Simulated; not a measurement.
# CH₄F₂Sn: single points with varied inputs, part 2 of 2

Gaussian basis; the settings change from run to run.

**7. B3LYP5/def2-TZVPP**

This run has atoms shaken by 0.03 Å.

Contents of in.yaml:

```yaml
crystal:
  periodic: [false, false, false]
  atoms:
    - {symbol: F, position_ang: [-0.745212, 1.772799, 0.844968]}
    - {symbol: C, position_ang: [-0.288292, 1.074903, -0.277247]}
    - {symbol: Sn, position_ang: [0.241792, -0.925703, 0.278961]}
    - {symbol: F, position_ang: [0.848091, -1.717909, -1.320595]}
    - {symbol: H, position_ang: [-1.051515, 1.095856, -1.063685]}
    - {symbol: H, position_ang: [0.592409, 1.619109, -0.695085]}
    - {symbol: H, position_ang: [1.594358, -1.008269, 1.368093]}
    - {symbol: H, position_ang: [-1.100963, -1.880702, 0.746806]}
basis:
  gaussian: {orbitals: def2-TZVPP}
hamiltonian: {xc: {name: B3LYP5}}
output: {forces: true}
```

Started as:

```console
dft run in.yaml --threads 2 --pin off --events-out ev --progress --plain --max-ram 4352MiB
```

Output, cut to the lines that bear on the results:

```text
Functional definition: B3LYP5
  name "B3LYP5"
  cite "Stephens, Devlin, Chabalowski & Frisch, J. Phys. Chem. 98, 11623 (1994) doi:10.1021/j100096a001"
  cite "Becke, Phys. Rev. A 38, 3098 (1988) doi:10.1103/PhysRevA.38.3098"
  cite "Lee, Yang & Parr, Phys. Rev. B 37, 785 (1988) doi:10.1103/PhysRevB.37.785"
  cite "Vosko, Wilk & Nusair, Can. J. Phys. 58, 1200 (1980) doi:10.1139/p80-159"
[...]
1160 factors; their error is unknown
[...]
mean field -12367.31882593 eV, -454.4905839830 hartree, gradient 2.6e-5 eV, S^2 0.000000; 0 other end points of the search recorded, 0 dependent functions left out
[...]
reference -12367.31908290 eV, -454.4905934266 hartree; 25, 25 occupied and 174, 174 virtual orbitals, 1160 factors
Total energy: -12367.31908290 eV, -454.4905934266 hartree
Atom 0 at    -0.745212     1.772799     0.844968 Å, force    -0.058897    -0.052784    -0.059309 eV/Å
Atom 1 at    -0.288292     1.074903    -0.277247 Å, force     0.552315     0.943772    -0.797276 eV/Å
Atom 2 at     0.241792    -0.925703     0.278961 Å, force    -0.155888     0.081560     1.662246 eV/Å
Atom 3 at     0.848091    -1.717909    -1.320595 Å, force     0.487264    -0.574232    -1.289638 eV/Å
Atom 4 at    -1.051515     1.095856    -1.063685 Å, force    -0.055835    -0.064032     0.283224 eV/Å
Atom 5 at     0.592409     1.619109    -0.695085 Å, force    -0.505261    -0.385976     0.404689 eV/Å
Atom 6 at     1.594358    -1.008269     1.368093 Å, force    -0.304110     0.024534    -0.227738 eV/Å
Atom 7 at    -1.100963    -1.880702     0.746806 Å, force     0.040413     0.027158     0.023801 eV/Å
Dipole moment:    -0.076537     0.131318     0.122692 e Å
```

It took 1.9 s on 2 threads of AMD EPYC 9B45, shared host; peak memory 0.45 GiB.

Largest force 1.672 eV/Å, dipole 0.94 D.

**8. BHLYP/def2-TZVPD**

Options: charge -1, multiplicity 2, atoms shaken by 0.08 Å, density fitting with def2-universal-jkfit, D4 dispersion.

Contents of in.yaml:

```yaml
crystal:
  periodic: [false, false, false]
  atoms:
    - {symbol: F, position_ang: [-0.671742, 1.889841, 1.043467]}
    - {symbol: C, position_ang: [-0.216057, 1.102825, -0.384023]}
    - {symbol: Sn, position_ang: [0.262756, -0.967812, 0.336836]}
    - {symbol: F, position_ang: [0.821667, -1.646050, -1.298675]}
    - {symbol: H, position_ang: [-1.027354, 0.977824, -1.040061]}
    - {symbol: H, position_ang: [0.518203, 1.635889, -0.665127]}
    - {symbol: H, position_ang: [1.577310, -0.995702, 1.385546]}
    - {symbol: H, position_ang: [-1.090558, -1.893942, 0.644557]}
basis:
  gaussian: {orbitals: def2-TZVPD, fitting: {mean_field: def2-universal-jkfit}}
total_charge: -1
magnetization: {spin_polarized: true, initial_magnetization: 1}
hamiltonian: {xc: {name: BHLYP}, dispersion: d4}
```

Same command.

Output:

```text
Functional definition: BHLYP
  name "BHLYP"
  cite "Becke, J. Chem. Phys. 98, 1372 (1993) doi:10.1063/1.464304"
  cite "Becke, Phys. Rev. A 38, 3098 (1988) doi:10.1103/PhysRevA.38.3098"
  cite "Lee, Yang & Parr, Phys. Rev. B 37, 785 (1988) doi:10.1103/PhysRevB.37.785"
  parameter a = 0.5
  exchange = (1 - a)*b88_x + a*exact_x
  correlation = lyp_c
519 factors; integrals over basis functions are off by at most 1.6e0 eV
mean field evaluation 1: about -12361.1085 eV, gradient 2.2e1 eV
mean field evaluation 2: about -12359.0610 eV, gradient 3.0e1 eV
mean field evaluation 4: about -12363.7616 eV, gradient 2.5e0 eV
mean field evaluation 8: about -12363.8277 eV, gradient 3.5e-1 eV
mean field evaluation 16: about -12363.8313 eV, gradient 4.4e-3 eV
mean field evaluation 32: about -12363.6932 eV, gradient 1.4e0 eV
mean field -12363.83126580 eV, -454.3624185124 hartree, gradient 1.0e-5 eV, S^2 0.753275; 6 other end points of the search recorded, 0 dependent functions left out
reference -12363.83146478 eV, -454.3624258246 hartree; 26, 25 occupied and 183, 184 virtual orbitals, 519 factors
Total energy: -12364.03489922 eV, -454.3699019026 hartree
```

Wall time 5.5 s (2 threads of AMD EPYC 9B45, shared host); peak memory 0.42 GiB.

⟨S²⟩ 0.753.

**9. B2PLYP/def2-TZVP**

Options: multiplicity 3, a point charge of 2.00 e beside it.

Contents of in.yaml:

```yaml
crystal:
  periodic: [false, false, false]
  atoms:
    - {symbol: F, position_ang: [-0.756085, 1.771124, 0.819012]}
    - {symbol: C, position_ang: [-0.281766, 1.075590, -0.282071]}
    - {symbol: Sn, position_ang: [0.245111, -0.934284, 0.314403]}
    - {symbol: F, position_ang: [0.854151, -1.714403, -1.343208]}
    - {symbol: H, position_ang: [-1.060680, 1.052593, -1.047254]}
    - {symbol: H, position_ang: [0.592558, 1.596341, -0.678391]}
    - {symbol: H, position_ang: [1.581566, -1.019019, 1.366002]}
    - {symbol: H, position_ang: [-1.082754, -1.885143, 0.795707]}
basis:
  gaussian: {orbitals: def2-TZVP, point_charges: [{charge: 2.00, position_ang: [5.696, 0.631, -0.037]}]}
magnetization: {spin_polarized: true, initial_magnetization: 2}
hamiltonian: {xc: {name: B2PLYP}}
```

The command is unchanged.

Output, cut to the lines that bear on the results:

```text
Functional definition: B2PLYP
  name "B2PLYP"
  cite "Grimme, J. Chem. Phys. 124, 034108 (2006) doi:10.1063/1.2148954"
  cite "Becke, Phys. Rev. A 38, 3098 (1988) doi:10.1103/PhysRevA.38.3098"
  cite "Lee, Yang & Parr, Phys. Rev. B 37, 785 (1988) doi:10.1103/PhysRevB.37.785"
[...]
1293 factors; integrals over basis functions are off by at most 1.2e-3 eV
[...]
mean field -12345.93267507 eV, -453.7046574351 hartree, gradient 2.4e-6 eV, S^2 2.009325; 6 other end points of the search recorded, 0 dependent functions left out
7 core orbitals not correlated: weight in the atoms' cores, before any rotation towards them, 1.000 or more for the frozen orbitals, at most 0.000 for the correlated occupied ones
reference -12345.93285853 eV, -453.7046641772 hartree; 19, 17 occupied and 141, 143 virtual orbitals, 1293 factors
second order -32.73129135 eV of doubles, -0.00000000 eV of singles
Total energy: -12354.77030719 eV, -454.0294344253 hartree
```

It took 9 s on 2 threads of AMD EPYC 9B45, shared host; peak memory 0.56 GiB.

⟨S²⟩ 2.009.

**10. r2SCAN/def2-TZVPP**

Options: rVV10 dispersion, the search for lower states set to off.

in.yaml, as its differences from that of step 9:

```diff
@@ -12,4 +12,5 @@
 basis:
-  gaussian: {orbitals: def2-TZVP, point_charges: [{charge: 2.00, position_ang: [5.696, 0.631, -0.037]}]}
-magnetization: {spin_polarized: true, initial_magnetization: 2}
-hamiltonian: {xc: {name: B2PLYP}}
+  gaussian: {orbitals: def2-TZVPP}
+hamiltonian: {xc: {name: r2SCAN}, dispersion: rvv10}
+scf: {lower_state_search: off}
+output: {forces: true}
```

Launched as before.

Output, cut to the lines that bear on the results:

```text
Functional definition: r2SCAN+rVV10
  name "r2SCAN+rVV10"
  cite "Furness, Kaplan, Ning, Perdew & Sun, J. Phys. Chem. Lett. 11, 8208 (2020) doi:10.1021/acs.jpclett.0c02405"
  cite "Furness, Kaplan, Ning, Perdew & Sun, J. Phys. Chem. Lett. 11, 9248 (2020) doi:10.1021/acs.jpclett.0c03077"
  cite "Vydrov & Van Voorhis, J. Chem. Phys. 133, 244103 (2010) doi:10.1063/1.3521275"
  cite "Sabatini, Gorni & de Gironcoli, Phys. Rev. B 87, 041108(R) (2013) doi:10.1103/PhysRevB.87.041108"
  cite "Ning et al., Phys. Rev. B 106, 075422 (2022) doi:10.1103/PhysRevB.106.075422"
  parent "r2scan"
[...]
1116 factors; their error is unknown
[...]
mean field -12367.54124164 eV, -454.4987576099 hartree, gradient 3.7e-6 eV, S^2 0.000000; 0 other end points of the search recorded, 0 dependent functions left out
[...]
reference -12367.54125532 eV, -454.4987581125 hartree; 25, 25 occupied and 174, 174 virtual orbitals, 1116 factors
Total energy: -12367.54125532 eV, -454.4987581125 hartree
Atom 0 at    -0.756085     1.771124     0.819012 Å, force    -0.106677     0.146560     0.262927 eV/Å
Atom 1 at    -0.281766     1.075590    -0.282071 Å, force     0.094873    -0.089638    -0.295842 eV/Å
Atom 2 at     0.245111    -0.934284     0.314403 Å, force    -0.012776    -0.020136     0.092343 eV/Å
Atom 3 at     0.854151    -1.714403    -1.343208 Å, force     0.019163    -0.021057    -0.057986 eV/Å
Atom 4 at    -1.060680     1.052593    -1.047254 Å, force    -0.007913    -0.003503    -0.003682 eV/Å
Atom 5 at     0.592558     1.596341    -0.678391 Å, force     0.009308     0.002311     0.000021 eV/Å
Atom 6 at     1.581566    -1.019019     1.366002 Å, force     0.013439    -0.003592     0.003666 eV/Å
Atom 7 at    -1.082754    -1.885143     0.795707 Å, force    -0.009417    -0.010944    -0.001446 eV/Å
Dipole moment:    -0.088257     0.151461     0.194434 e Å
Checks for a lower state left out: stability, starts, cluster_reference, orbital_swaps, neighbouring_geometries, increment
```

It took 2.1 s on 2 threads of AMD EPYC 9B45, shared host; peak memory 0.38 GiB.

Largest force 0.323 eV/Å, dipole 1.26 D.

**11. The runs in one table**

| level | charge | multiplicity | geometry | functions | energy (eV) | time |
| --- | --- | --- | --- | --- | --- | --- |
| PBE/def2-TZVPP | 0 | 1 | relaxed | 199 | -12363.526 | 1.4 s |
| r2SCAN/def2-TZVPD | 0 | 1 | scaled | 209 | -12363.274 | 10 s |
| r2SCAN0/def2-mTZVP | 0 | 3 | relaxed | 105 | -12361.490 | 17 s |
| PBE/def2-SVPD | 0 | 1 | shaken | 130 | -12353.856 | 0.8 s |
| PBEsol/def2-SVP | 0 | 1 | relaxed | 88 | -12327.786 | 1.5 s |
| B3LYP5/def2-TZVPP | 0 | 1 | shaken | 199 | -12367.319 | 1.9 s |
| BHLYP/def2-TZVPD | -1 | 2 | shaken | 209 | -12364.035 | 5.5 s |
| B2PLYP/def2-TZVP | 0 | 3 | relaxed, point charge | 167 | -12354.770 | 9 s |
| r2SCAN/def2-TZVPP | 0 | 1 | relaxed | 199 | -12367.541 | 2.1 s |

**12. Summary of results**

What follows sums up all 2 parts.

| quantity | value |
| --- | --- |
| runs | 9 |
| quickest | PBE/def2-SVPD, 0.8 s |
| slowest | r2SCAN0/def2-mTZVP, 17 s |
| spread of total energies, same state and geometry | 39.8 eV |

**Reading.** Run time spans a factor of 21, from PBE/def2-SVPD to r2SCAN0/def2-mTZVP. The jobs differ in tasks and options as well as level. Total energies at one charge and spin differ by 40 eV between levels, so only differences within one level mean anything. At the PBE0-D4/def2-TZVP geometry and in the same state, runs without warnings or point charges leave forces up to 0.32 eV/Å (r2SCAN/def2-TZVPP), against 7.7 eV/Å where the atoms were moved.
